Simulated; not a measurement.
# Co3Sn2S2: magnetic states, part 2 of 4

The task, for Co3Sn2S2: compare magnetic states; the runs are single point and relaxing cell and atoms.

DFT PBEsol+U, scalar-relativistic, plane waves, PAW. Earlier steps stand in the parts before.

## 3. Single point: no spin

Contents of input.yaml:

```yaml
crystal:
  lattice:
    - [2.678695, 1.5465452793, 4.3758]
    - [-2.678695, 1.5465452793, 4.3758]
    - [0.0, -3.0930905587, 4.3758]
  atoms:
    - { symbol: Co, position: [0.0, 0.0, 0.5] }
    - { symbol: Co, position: [0.5, 0.0, 0.0] }
    - { symbol: Co, position: [0.0, 0.5, 0.0] }
    - { symbol: Sn, position: [0.5, 0.5, 0.5] }
    - { symbol: Sn, position: [0.0, 0.0, 0.0] }
    - { symbol: S, position: [0.283, 0.283, 0.283] }
    - { symbol: S, position: [0.717, 0.717, 0.717] }
scf:
  occupations: { method: gaussian, width: 0.03 }
output:
  forces: true
  stress: true
hamiltonian:
  hubbard: { sites: [{ species: Co, l: d, u_eff: 2.0 }] }
  xc: pbesol
kpoints:
  mp_grid: { grid: [12, 12, 12] }
```

The run is started by

```sh
dft run input.yaml --threads 2 --pin off --max-ram 6144MiB --backend cpu --events-out ev --progress --plain --runs-dir out
```

The program printed (excerpt; [...] marks lines left out):

```text
Warning: RAYON_NUM_THREADS=2 ignored (pool sized by the plan → 2); use --threads N
Co: projections on atomic orbitals take those of the free atom [Ne] 3s2 3p6 3d7 4s2, of charge +0.00 (hamiltonian.pseudopotentials.projection_atoms); the dataset's partial waves leave at most 1.4e-6 of an orbital's norm unspanned inside its sphere
[...]
  atom   3  Co     0.00000000    -0.00000000    -0.00000000
  atom   4  Sn    -0.00000000     0.00000000    -0.00000000
  atom   5  Sn     0.00000000     0.00000000    -0.00000000
  atom   6  S     -0.00000000     0.00000000    -0.77483753
  atom   7  S      0.00000000    -0.00000000     0.77483753
[...]
--- Stress (GPa, compression-positive) ---
       -5.787228       0.000000      -0.000000
        0.000000      -5.787228       0.000000
       -0.000000       0.000000      -7.013180
  P = ⅓ Tr σ = -6.1959 GPa (-61.959 kbar)
Occupation matrices written to <dir>
```

Run time: 46 s. Hardware: 2 threads of Intel Xeon Platinum 8375C at 2.90GHz (Ice Lake), shared host; peak memory 1.7 GiB.

## 4. Single point: moments +++

input.yaml: that of step 3 with these lines changed.

```diff
@@ -6,5 +6,5 @@
   atoms:
-    - { symbol: Co, position: [0.0, 0.0, 0.5] }
-    - { symbol: Co, position: [0.5, 0.0, 0.0] }
-    - { symbol: Co, position: [0.0, 0.5, 0.0] }
+    - { symbol: Co, position: [0.0, 0.0, 0.5], spin: 1.5 }
+    - { symbol: Co, position: [0.5, 0.0, 0.0], spin: 1.5 }
+    - { symbol: Co, position: [0.0, 0.5, 0.0], spin: 1.5 }
     - { symbol: Sn, position: [0.5, 0.5, 0.5] }
@@ -13,2 +13,4 @@
     - { symbol: S, position: [0.717, 0.717, 0.717] }
+magnetization:
+  spin_polarized: true
 scf:
@@ -18,2 +20,3 @@
   stress: true
+  populations: true
 hamiltonian:
```

The run is started by

```sh
dft run input.yaml --threads 2 --pin off --max-ram 6144MiB --backend cpu --events-out ev --progress --plain --runs-dir out
```

The program printed (excerpt; [...] marks lines left out):

```text
Warning: RAYON_NUM_THREADS=2 ignored (pool sized by the plan → 2); use --threads N
Co: projections on atomic orbitals take those of the free atom [Ne] 3s2 3p6 3d7 4s2, of charge +0.00 (hamiltonian.pseudopotentials.projection_atoms); the dataset's partial waves leave at most 1.4e-6 of an orbital's norm unspanned inside its sphere
Sn: projections on atomic orbitals take those of the free atom [Kr] 4d10 5s2 5p2, of charge +0.00 (hamiltonian.pseudopotentials.projection_atoms); the dataset's partial waves leave at most 5.0e-6 of an orbital's norm unspanned inside its sphere
[...]
WARN: the run takes no state from an SCF towards Hund's moment on open shells that bore less, with the run's symmetry operations kept: the memory left no room for the minimisation of its SCF, so that no field was tried
[...]
       -5.058099       0.000000      -0.000000
        0.000000      -5.058099       0.000000
       -0.000000       0.000000      -6.544328
  P = ⅓ Tr σ = -5.5535 GPa (-55.535 kbar)
--- Band table (eV; the first three rows and the last of 378) ---
[...]
Occupation matrices written to <dir>
--- Löwdin populations: 7 sites ---
  site symbol       q [e]    m [muB]
     0     Co     16.6365     0.4102
     1     Co     16.6365     0.4102
     2     Co     16.6365     0.4102
     3     Sn     14.0388    -0.0794
     4     Sn     13.9976    -0.0819
     5      S      6.1623    -0.0081
     6      S      6.1623    -0.0081
  spilling = 0.008016 (of n_electrons = 91.000000)
```

Wall time 2.8 min (2 threads of Intel Xeon Platinum 8375C at 2.90GHz (Ice Lake), shared host); peak memory 2.8 GiB.

Site by site:

```
atom  moment in the atom's sphere (μB)  Löwdin electrons
 Co1                              0.41             16.64
 Co2                              0.41             16.64
 Co3                              0.41             16.64
 Sn4                             -0.02             14.04
 Sn5                             -0.03             14.00
  S6                             -0.01              6.16
  S7                             -0.01              6.16
```

The Löwdin counts miss 0.73 of the 91 electrons, which the atomic orbitals do not span, so they are no charges.

(Continued in part 3 of 4.)
